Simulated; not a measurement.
# Te2Mo: a Mo vacancy, part 2 of 4

What does a Mo vacancy do to the electrons of Te2Mo? The defect is relaxed in a supercell and its densities are compared with the perfect crystal's.

DFT PBE, scalar-relativistic, plane waves, PAW. The steps go on from the part before.

**4. The neutral defect**

input.yaml

```yaml
crystal:
  lattice:
    - [7.120464, 12.333008, 0.0]
    - [14.24093, 0.0, 0.0]
    - [1.780116, 3.083252, -17.524058]
  atoms:
    - { symbol: Te, position: [0.8919385068, 0.4153905777, 0.1053621269] }
    - { symbol: Te, position: [0.1395973571, 0.4148244754, 0.1067241083] }
    - { symbol: Te, position: [0.1416679376, 0.1671810034, 0.1004137358] }
    - { symbol: Te, position: [0.3889306412, 0.918809563, 0.1052831988] }
    - { symbol: Te, position: [0.6398790235, 0.916825497, 0.1021049251] }
    - { symbol: Te, position: [0.8917023401, 0.9170512753, 0.1021674083] }
    - { symbol: Te, position: [0.139179822, 0.9195667911, 0.1059213115] }
    - { symbol: Te, position: [0.6398740017, 0.6655499832, 0.1034911078] }
    - { symbol: Te, position: [0.8913997601, 0.6654718636, 0.1020738525] }
    - { symbol: Te, position: [0.1406102801, 0.6667607572, 0.103765873] }
    - { symbol: Te, position: [0.4015429549, 0.4216682316, 0.08698225], spin: 0.2 }
    - { symbol: Te, position: [0.6405911418, 0.4152606473, 0.0948978298], spin: 0.13 }
    - { symbol: Te, position: [0.3878503896, 0.1662791344, 0.1069906627] }
    - { symbol: Te, position: [0.6412194277, 0.1660496431, 0.1036624379] }
    - { symbol: Te, position: [0.8927307264, 0.1660718805, 0.1063276696] }
    - { symbol: Te, position: [0.3896696005, 0.668314168, 0.0971807076], spin: 0.16 }
    - { symbol: Te, position: [0.6895613229, 0.4147323909, 0.9043496137], spin: 0.13 }
    - { symbol: Te, position: [0.9447253465, 0.4153986677, 0.8947807211] }
    - { symbol: Te, position: [0.9459731574, 0.1660145705, 0.8937722345] }
    - { symbol: Te, position: [0.192183293, 0.9195092954, 0.8942629266] }
    - { symbol: Te, position: [0.4414849847, 0.9187961376, 0.8949388884] }
    - { symbol: Te, position: [0.6908433414, 0.9168444772, 0.8980799338] }
    - { symbol: Te, position: [0.9426880373, 0.9171233477, 0.8979586946] }
    - { symbol: Te, position: [0.438579971, 0.6673713484, 0.9036073305], spin: 0.15 }
    - { symbol: Te, position: [0.6913678886, 0.6658159528, 0.8967130728] }
    - { symbol: Te, position: [0.9423203577, 0.6654789374, 0.8981018412] }
    - { symbol: Te, position: [0.1928111345, 0.4148955917, 0.8934475088] }
    - { symbol: Te, position: [0.4446794172, 0.4218975535, 0.913134904], spin: 0.2 }
    - { symbol: Te, position: [0.1918313145, 0.16717352, 0.8997566507] }
    - { symbol: Te, position: [0.4412339997, 0.1663387242, 0.8931824401] }
    - { symbol: Te, position: [0.6929382481, 0.166103248, 0.896463541] }
    - { symbol: Te, position: [0.1924330734, 0.6669325208, 0.8963536207] }
    - { symbol: Mo, position: [0.7567208175, 0.4992846111, 4.78839e-05], spin: 0.31 }
    - { symbol: Mo, position: [0.7603768827, 0.2392568506, -5.5535e-06], spin: 0.29 }
    - { symbol: Mo, position: [0.0018398351, 0.0027318949, 7.14052e-05], spin: 0.1 }
    - { symbol: Mo, position: [0.2516782423, -0.0037747197, 0.0001154127] }
    - { symbol: Mo, position: [0.495171164, 0.0038143751, 9.61724e-05] }
    - { symbol: Mo, position: [0.749596777, 0.0006662268, 6.69805e-05], spin: 0.06 }
    - { symbol: Mo, position: [0.240284605, 0.7594744847, 0.0001254362], spin: 0.27 }
    - { symbol: Mo, position: [0.4990109349, 0.7570340197, 0.0001458617], spin: 0.29 }
    - { symbol: Mo, position: [0.7488068234, 0.7489528608, 0.0001099003] }
    - { symbol: Mo, position: [0.0032833139, 0.4953782122, 0.0001223967] }
    - { symbol: Mo, position: [0.2384265107, 0.5012187088, 5.35213e-05], spin: 0.39 }
    - { symbol: Mo, position: [-0.0044115993, 0.2519718031, 6.54515e-05] }
    - { symbol: Mo, position: [0.2529028253, 0.2528863037, 7.52075e-05] }
    - { symbol: Mo, position: [0.501158702, 0.2374708324, 6.2454e-05], spin: 0.39 }
    - { symbol: Mo, position: [0.0009448564, 0.7495508465, 6.79269e-05], spin: 0.06 }
magnetization:
  spin_polarized: true
basis:
  ecutwfc: 420
  fft_grid_basis: typed
kpoints:
  mp_grid: { grid: [1, 1, 1] }
hamiltonian:
  xc: pbe
  pseudopotentials: { kind: paw }
scf:
  occupations: { method: gaussian, width: 0.05 }
output:
  forces: true
  stress: false
  eigenvalues: true
  bader: true
  write_density: true
  volumetric_format: npy
  populations: true
```

Started as:

```sh
$ dft run input.yaml --threads 8 --pin off --max-ram 16384MiB --backend cpu --events-out ev --progress --plain --runs-dir out
```

What it wrote:

```text
Warning: RAYON_NUM_THREADS=8 ignored (pool sized by the plan → 8); use --threads N
Engine: dft, aarch64-unknown-linux-gnu
Pseudopotentials: kind: paw
Pseudopotential: Te, paw, valence charge 16, recommended cutoff 420 eV (normal), Te.paw
Pseudopotential: Mo, paw, valence charge 14, recommended cutoff 420 eV (normal), Mo.paw
Functional definition: PBE
  parameter kappa = 0.804
  parameter beta = 0.06672455060314922
  exchange = pbe_x(kappa = kappa, mu = beta*pi^2/3)
  correlation = pbe_c(beta = beta)
Crystal: 47 atoms, lattice volume = 3077.812 Å³
Basis set: ecut = 420 eV, 60145 PW (Γ), exchange–correlation on 192×192×240 points (8 copies of the dense FFT grid, shifted against one another)
Bands: 436, of which v1, the nominal top of the filled ones, is band 361 counted from 1 (360 counted from 0)
Symmetry: 1 space group operations
Space group: P1 (ITA 1), of the structure as read, at distance tolerance 1.5e-4 Å
Magnetic group: BNS 1.1 (UNI 1), of the structure as read, at distance tolerance 1.5e-4 Å
k-points: 1
Non-local potential: Te, projectors of the file, l = 0: 2, l = 1: 2, l = 2: 2, l = 3: 2
Non-local potential: Mo, projectors of the file, l = 0: 3, l = 1: 2, l = 2: 2, l = 3: 1
PAW form: soft (Blöchl's): semilocal exchange-correlation on the pseudo side does not see the compensation charge
PAW one-centre angular grid: Te, 590 points (default); XC on 64 Gauss nodes
PAW one-centre angular grid: Mo, 590 points (default); XC on 64 Gauss nodes
Initial density: superposition of atomic densities (neutral atoms: chi_scale 0, normalization atom)
Starting moments: Σ|m| = 3.13 μB on 15 of 47 sites
Initial wavefunctions: pseudopotential atomic-orbital guess
Functional: x = pbe(κ = 0.804, μ = 0.2195149727645171), c = pbe(β = 0.06672455060314922)
SCF iter   1: F=—  HF=-297719.730464 eV  |F-HF|=—  |Δ(HF+E_count)|=         —  Δρ=1.43e-2 (↑1.43e-2 ↓1.40e-2)  dr2=3.52e1  dr2_m=6.20e-2  M=2.046 μB ∫|m|=2.305 μB  β_m=0.30  ethr=3.10e-3  ⟨swp⟩=8.0  Hψ=3597  notcnv=0  defer=18
Mixer restart at iter 1: flushing history
preconditioner: auto → LDOS  [metal: Δε(μ)=0.042 eV  Ē_g=7.403 eV  σ=0.050 eV  W_gap=0.45  n_scr=500 (ndim 8)  ℏωp=11.2 eV  f_vac=0.574  D(μ)=23.00/eV (n_scr^D=86)]
spin=Collinear: LDOS preconditioning applied to the charge; magnetization (m = ρ↑ − ρ↓) channel mixes plain (no charge-response kernel on spin).
SCF iter   2: F=—  HF=-297710.761774 eV  |F-HF|=—  |Δ(HF+E_count)|=    8.97e0  Δρ=7.45e-3 (↑7.36e-3 ↓7.45e-3)  dr2=8.15e0  dr2_m=3.68e-2  M=2.318 μB ∫|m|=2.616 μB  β_m=0.41  ethr=3.10e-3  ⟨swp⟩=2.0  Hψ=1233  notcnv=0  defer=133
[... 22 lines left out ...]
SCF iter  25: F=—  HF=-297708.526146 eV  |F-HF|=—  |Δ(HF+E_count)|=   4.77e-9  Δρ=4.95e-7 (↑4.43e-7 ↓4.95e-7)  dr2=3.17e-8  dr2_m=3.60e-9  M=3.973 μB ∫|m|=4.769 μB  β_m=0.25  ethr=1.31e-11  ⟨swp⟩=19.0  Hψ=4668  notcnv=0
SCF iter  26: F=—  HF=-297708.526146 eV  |F-HF|=—  |Δ(HF+E_count)|=   3.55e-9  Δρ=3.29e-7 (↑3.29e-7 ↓3.22e-7)  dr2=5.68e-9  dr2_m=2.19e-9  M=3.973 μB ∫|m|=4.770 μB  β_m=0.40  ethr=4.39e-12  ⟨swp⟩=3.0  Hψ=1768  notcnv=0
SCF iter  27: F=-297708.526146 eV  HF=-297708.526146 eV  |F-HF|=3.55e-9  |Δ(HF+E_count)|=   4.89e-9  Δρ=2.55e-7 (↑2.24e-7 ↓2.55e-7)  dr2=9.70e-9  dr2_m=9.03e-10  M=3.973 μB ∫|m|=4.770 μB  ethr=1.00e-12  ⟨swp⟩=2.5  Hψ=1686  notcnv=0
SCF 1 converged in 27 iterations: F = -297708.526146 eV  dr2 = 9.70e-9
SCF converged after 27 iterations
Magnetization: 3.9734 μB (362.9867 up, 359.0133 down)
Absolute magnetization: 4.7997 μB (∫|ρ↑−ρ↓|, with the PAW one-centre terms)
Spin contamination: 0.0615 ħ² per cell (⟨S²⟩ above its minimum at these occupations)
Per-site moments (μB) at R_I (Å): [(0.0013274126282803497, 1.1204087991307643), (-0.0023031595255823744, 1.1166808523701304), (0.0010332086969628322, 1.1322864899661333), (0.001520454235758385, 1.1203771274196648), (0.004926373701427647, 1.1282597200823672), (0.006066413725356386, 1.1273173612031409), (-0.00035495307109530095, 1.1176726657156808), (-0.007824318999483652, 1.1295469843054475), (0.004367758064682047, 1.1289278059089873), (-0.0068524759670457, 1.127636284066575), (-0.010056804735950959, 1.1313127437882031), (0.12973865225061978, 1.1289841672707632), (-0.00285691990812944, 1.115211357900999), (-0.00619297198515659, 1.1263596942679381), (-0.0010219679674723144, 1.116230398866346), (0.15516516991863474, 1.1284000446503095), (0.13292258761807751, 1.129879315753175), (0.0013764139244935364, 1.1206983119918688), (-0.0009020521020871488, 1.1160588224993775), (-0.0005240000335829269, 1.1177993035756415), (0.0014577581710971505, 1.1206719624848875), (0.004880863149747716, 1.1284973861355772), (0.0061151753544371615, 1.127605101484373), (0.15327742912055428, 1.128152658339349), (-0.007820951744013427, 1.1293721474910556), (0.004409695053336805, 1.1288565781592275), (-0.0023830012400258296, 1.1164652179202044), (-0.00996433103958923, 1.1321550963351799), (0.0009976100349342208, 1.1325369792622006), (-0.0028243965703272826, 1.1150176579992406), (-0.006280298868759083, 1.1266014626482628), (-0.0067046992176911305, 1.1276002707213688), (0.30553634899027887, 1.1204087991307643), (0.2948633690207672, 1.1160588224993775), (0.09649415572304611, 1.1313460012355956), (-0.003574653240159196, 1.1272329090100484), (0.023520577084797947, 1.1314676319794983), (0.058902489711805894, 1.1263596942679381), (0.27371600813301145, 1.1176726657156808), (0.28866728080148474, 1.1203771274196648), (0.03967390946071255, 1.1282597200823672), (0.006966393785384108, 1.131859347893148), (0.3926445287250904, 1.1164652179202044), (-0.010337919711230477, 1.1274662659075687), (-0.03244998130896974, 1.1287772594211507), (0.3937376379599702, 1.1150176579992406), (0.05581572735161581, 1.1273173612031409)]
Free energy (F): -297708.526146 eV
Harris-Foulkes:  -297708.526146 eV  (|F-HF|=3.55e-9)
Internal energy: -297708.523732 eV  (E = F + TS)
E sigma→0 (E₀):  -297708.524939 eV
Entropy (-TS):   -0.002414 eV (-0.051 meV/atom)
Fermi energy:    2.077214 eV
--- Per-component energies (eV) ---
  E_band       = -16598.443121
  E_kinetic    = 12399.170869
  E_local      = -419385.252370  (includes V_loc(G=0)·N_el)
  E_nonlocal   = -7766.817063
  E_hartree    = 209626.279699
  E_xc         = -6725.348843
  E_vxc        = -6761.935124  (∫ρ·V_xc dr)
  E_paw        = -197227.532399  (= ΣΔE_a)
  E_vpaw       = -14336.170990  (= ΣTr[D̂ρ^β])
  E_aug_tail   = -0.005194  (compensation charges beyond the density's cutoff)
  E_ewald      = 111370.981570
  E_smearing   = -0.002414  (= −TS)
  E_closure    = -0.000000  (closes the sum)
  Σ components = -297708.526146   (vs F -297708.526146, Δ=0.00e0)
--- Forces (eV/Å), atoms counted from 1 ---
  atom   1  Te     0.00109582     0.01226933    -0.00835637
  atom   2  Te     0.00300978     0.00122050    -0.00070638
  atom   3  Te    -0.00982875    -0.00752505    -0.00063663
  atom   4  Te     0.01187794    -0.01032216    -0.01380851
  atom   5  Te     0.00537956    -0.01159346    -0.00418674
  atom   6  Te     0.01663974     0.00189111     0.00191049
  atom   7  Te     0.00956942    -0.00778685    -0.01294382
  atom   8  Te     0.01036657    -0.01281937    -0.00071304
  atom   9  Te    -0.00566819     0.00046817    -0.00732058
  atom  10  Te     0.01811981     0.00125733    -0.00498534
  atom  11  Te     0.00247029    -0.02921797     0.01403867
  atom  12  Te     0.00910506     0.04412812    -0.01137967
  atom  13  Te     0.00322156    -0.00343024    -0.00362427
  atom  14  Te     0.01042252    -0.00056552    -0.00815770
  atom  15  Te    -0.00455495     0.00932495    -0.00612207
  atom  16  Te    -0.00986466     0.00221346     0.01644866
  atom  17  Te    -0.00214693     0.01843212    -0.01295552
  atom  18  Te     0.00158212     0.00787856     0.00541353
  atom  19  Te    -0.00743277     0.01580486     0.00946884
  atom  20  Te     0.00615051    -0.00403281     0.00796281
  atom  21  Te     0.00615725    -0.00783587     0.01110394
  atom  22  Te     0.00367879    -0.00927208     0.00374951
  atom  23  Te     0.01291731     0.00714911    -0.00336297
  atom  24  Te     0.00255949    -0.00574117    -0.00131337
  atom  25  Te    -0.00152724     0.00228554    -0.00011089
  atom  26  Te    -0.00598362     0.00454271     0.00323027
  atom  27  Te    -0.00004922     0.00410399     0.00065986
  atom  28  Te    -0.00948880     0.00367112    -0.00902819
  atom  29  Te    -0.01146634    -0.00457989    -0.00011930
  atom  30  Te    -0.00335065     0.00178831     0.00722977
  atom  31  Te     0.00402847     0.00210294     0.01587453
  atom  32  Te     0.00783382     0.00483671    -0.00279720
  atom  33  Mo    -0.01761706    -0.02556835     0.01925115
  atom  34  Mo     0.00689876    -0.03305108     0.00205425
  atom  35  Mo    -0.02873232    -0.00942496     0.00128286
  atom  36  Mo     0.00897645    -0.00351986     0.00459731
  atom  37  Mo    -0.01161070     0.01946865     0.00283161
  atom  38  Mo    -0.02443741     0.02318187    -0.00152633
  atom  39  Mo    -0.00648818    -0.02261678    -0.00161877
  atom  40  Mo    -0.00077284     0.01646340    -0.00966278
  atom  41  Mo    -0.00160518     0.00364524     0.00178538
  atom  42  Mo     0.00128463    -0.00674326     0.00406888
  atom  43  Mo    -0.00633528     0.00066659    -0.00767406
  atom  44  Mo     0.00592176     0.01859906    -0.00278141
  atom  45  Mo    -0.00156734    -0.00773392    -0.00300002
  atom  46  Mo    -0.00180124     0.00865156     0.00281593
  atom  47  Mo     0.00306067    -0.01266486     0.00312796
  max |Σ_I F_I| component: 1.43e-5 eV/Å
--- Band table (eV) ---
[... 2 lines left out ...]
--- Löwdin populations: 47 sites ---
  site symbol       q [e]    m [muB]
     0     Te     15.8825     0.0034
     1     Te     15.8912    -0.0001
     2     Te     15.8945     0.0017
     3     Te     15.8793     0.0022
     4     Te     15.8947     0.0098
     5     Te     15.8914     0.0126
     6     Te     15.8763    -0.0036
     7     Te     15.8950    -0.0195
     8     Te     15.8950     0.0086
     9     Te     15.8979    -0.0187
    10     Te     15.8575    -0.0254
    11     Te     15.9581     0.2680
    12     Te     15.8900    -0.0016
    13     Te     15.8974    -0.0178
    14     Te     15.8784    -0.0037
    15     Te     15.9688     0.3221
    16     Te     15.9590     0.2742
    17     Te     15.8821     0.0034
    18     Te     15.8778    -0.0037
    19     Te     15.8769    -0.0037
    20     Te     15.8797     0.0022
    21     Te     15.8945     0.0097
    22     Te     15.8915     0.0127
    23     Te     15.9687     0.3184
    24     Te     15.8949    -0.0195
    25     Te     15.8953     0.0087
    26     Te     15.8910    -0.0003
    27     Te     15.8579    -0.0253
    28     Te     15.8945     0.0016
    29     Te     15.8898    -0.0016
    30     Te     15.8976    -0.0179
    31     Te     15.8978    -0.0184
    32     Mo     13.9998     0.3981
    33     Mo     14.0029     0.3849
    34     Mo     14.0331     0.1166
    35     Mo     14.0273    -0.0047
    36     Mo     14.0295     0.0270
    37     Mo     14.0302     0.0747
    38     Mo     14.0013     0.3564
    39     Mo     13.9989     0.3758
    40     Mo     14.0277     0.0514
    41     Mo     14.0279     0.0066
    42     Mo     14.0143     0.5148
    43     Mo     14.0274    -0.0137
    44     Mo     14.0284    -0.0430
    45     Mo     14.0152     0.5170
    46     Mo     14.0295     0.0711
  spilling = 0.004169 (of n_electrons = 722.000000)
--- Bader charges: 47 sites ---
  site symbol  charge [e]  shift [e]    m [muB]
     0     Te     -0.3038     0.0003     0.0109
     1     Te     -0.3130     0.0003     0.0031
     2     Te     -0.2991     0.0002    -0.0002
     3     Te     -0.3006     0.0003     0.0120
     4     Te     -0.3086     0.0003     0.0107
     5     Te     -0.3068     0.0003     0.0132
     6     Te     -0.2989     0.0003     0.0095
     7     Te     -0.3123     0.0003    -0.0018
     8     Te     -0.3087     0.0003     0.0096
     9     Te     -0.3135     0.0003    -0.0008
    10     Te     -0.1425     0.0002     0.0045
    11     Te     -0.2307     0.0002     0.2662
    12     Te     -0.3122     0.0003     0.0024
    13     Te     -0.3120     0.0003     0.0002
    14     Te     -0.3013     0.0003     0.0079
    15     Te     -0.2413     0.0002     0.3135
    16     Te     -0.2310     0.0002     0.2715
    17     Te     -0.3031     0.0003     0.0111
    18     Te     -0.3006     0.0003     0.0082
    19     Te     -0.2994     0.0003     0.0092
    20     Te     -0.3010     0.0003     0.0118
    21     Te     -0.3084     0.0003     0.0106
    22     Te     -0.3068     0.0003     0.0132
    23     Te     -0.2412     0.0002     0.3102
    24     Te     -0.3121     0.0003    -0.0018
    25     Te     -0.3089     0.0003     0.0096
    26     Te     -0.3130     0.0003     0.0029
    27     Te     -0.1430     0.0002     0.0046
    28     Te     -0.2991     0.0002    -0.0003
    29     Te     -0.3121     0.0003     0.0025
    30     Te     -0.3125     0.0003     0.0002
    31     Te     -0.3131     0.0003    -0.0007
    32     Mo      0.6323     0.0006     0.3745
    33     Mo      0.6275     0.0006     0.3596
    34     Mo      0.5959     0.0005     0.1090
    35     Mo      0.6099     0.0005    -0.0018
    36     Mo      0.6009     0.0005     0.0256
    37     Mo      0.6123     0.0006     0.0690
    38     Mo      0.6303     0.0006     0.3349
    39     Mo      0.6341     0.0006     0.3547
    40     Mo      0.6162     0.0005     0.0469
    41     Mo      0.6032     0.0005     0.0066
    42     Mo      0.6132     0.0006     0.4760
    43     Mo      0.6081     0.0005    -0.0102
    44     Mo      0.6011     0.0005    -0.0378
    45     Mo      0.6125     0.0006     0.4772
    46     Mo      0.6131     0.0006     0.0655
  estimated error of the sums over rays = 6.4e-4 e
```

Run time: 4.9 min. Hardware: 8 threads of Arm Neoverse N1, shared host; peak memory 6.8 GiB.

Spin density, up less down.

Spin density, up less down in a lattice plane of the grid's cell (edges 14.24 and 14.24 Å, at 0.000 of the third edge), which holds Mo.

Values in 10⁻³ e/Å³, 12 rows by 12 columns:
```
 -0.19   4.50   0.18   1.82   1.48  -0.05   1.63  -1.37   0.04   0.94   0.83  -0.01
 13.11   0.65  52.64  12.73   2.26  13.94  47.82   0.54  10.16   0.67   3.05   0.97
 16.21  -1.61  14.11  73.14   5.93   7.93  80.11  12.30  -1.86  10.58   0.49   0.75
 14.86  -1.95  -0.31  22.34  29.24  -0.19  35.52  26.12  -0.21  -1.77  10.45   0.06
 -1.06   0.17  19.73  42.20   8.61   1.41   0.99   9.57  29.50  12.85   0.39  -1.57
  1.78  -2.51  63.11 108.67  30.53   2.12   1.18   1.07  36.10  84.47  47.94   0.55
  0.49  -0.35   0.64  20.68  11.88   1.16   2.33   1.70  -0.09   9.04  15.69  -0.05
 -0.45  -0.35  -1.72  -3.12   1.57  12.07  29.19   8.29  28.40   7.17   2.10   0.45
 -2.94   0.41  -0.97  -9.69  -3.16  21.26 110.17  41.61  25.23  80.08  15.08   0.65
 -1.78   0   0.38  -1.03  -1.91   0.78  65.80  20.98  -0.35  16.12  55.63   0.32
  1.17  -0.28   0.40   0.83  -0.35  -0.13  -2.05   0.25  -2.07  -1.57   0.58   3.93
 25.77   1.33  -1.45  -1.20  -0.33   0.87   6.15  -0.59  15.36  17.07  13.86   0.15
```
Columns run along the first of these edges and rows up along the second, over one cell in 12 and 12 even steps from the bottom left corner. Atoms in the plane (fractional): Mo at (0.76, 0.50), Mo at (0.76, 0.24), Mo at (0.00, 0.00), Mo at (0.25, 1.00), Mo at (0.50, 0.00), Mo at (0.75, 0.00), Mo at (0.24, 0.76), Mo at (0.50, 0.76), Mo at (0.75, 0.75), Mo at (0.00, 0.50), Mo at (0.24, 0.50), Mo at (1.00, 0.25), Mo at (0.25, 0.25), Mo at (0.50, 0.24), Mo at (0.00, 0.75).

*What does the spin density show?*

The supercell carries 4.0 μB. The unpaired spin is partly localised: about 30 % lies on the atoms within 3.2 Å of the site, which are 15 % of all atoms; the largest shares are on six Mo atoms 3.7 Å from the site (55 % together) and four Te atoms 2.7 Å from the site (30 % together).

Density of the defect cell less that of the perfect one in a lattice plane of the grid's cell (edges 14.24 and 14.24 Å, at 0.000 of the third edge), which holds Mo.

Ten even steps from '0' (-6.32 e/Å³) to '9' (1.90 e/Å³):
```
777777887777767777777777
777777777777777777777777
777777777777777777777777
777789877778877777777777
777778767777787778777777
777777667777667777777777
777777777777777777777777
777777777777777777777777
777788677774477777877776
777779757773027776787777
887777867777447777787777
777777777777777777777777
777777777777777777777777
777777877776677775677778
777776787778767776787778
777777677778997777898777
777777777777777777777777
777777777777777777777777
877777777778777777777777
787777777778777777777777
```
Columns run along the first of these edges and rows up along the second, over one cell in 24 and 20 even steps from the bottom left corner. Atoms in the plane (fractional): Mo at (0.76, 0.50), Mo at (0.76, 0.24), Mo at (0.00, 0.00), Mo at (0.25, 1.00), Mo at (0.50, 0.00), Mo at (0.75, 0.00), Mo at (0.24, 0.76), Mo at (0.50, 0.76), Mo at (0.75, 0.75), Mo at (0.00, 0.50), Mo at (0.24, 0.50), Mo at (1.00, 0.25), Mo at (0.25, 0.25), Mo at (0.50, 0.24), Mo at (0.00, 0.75).

(Continued in part 3 of 4.)
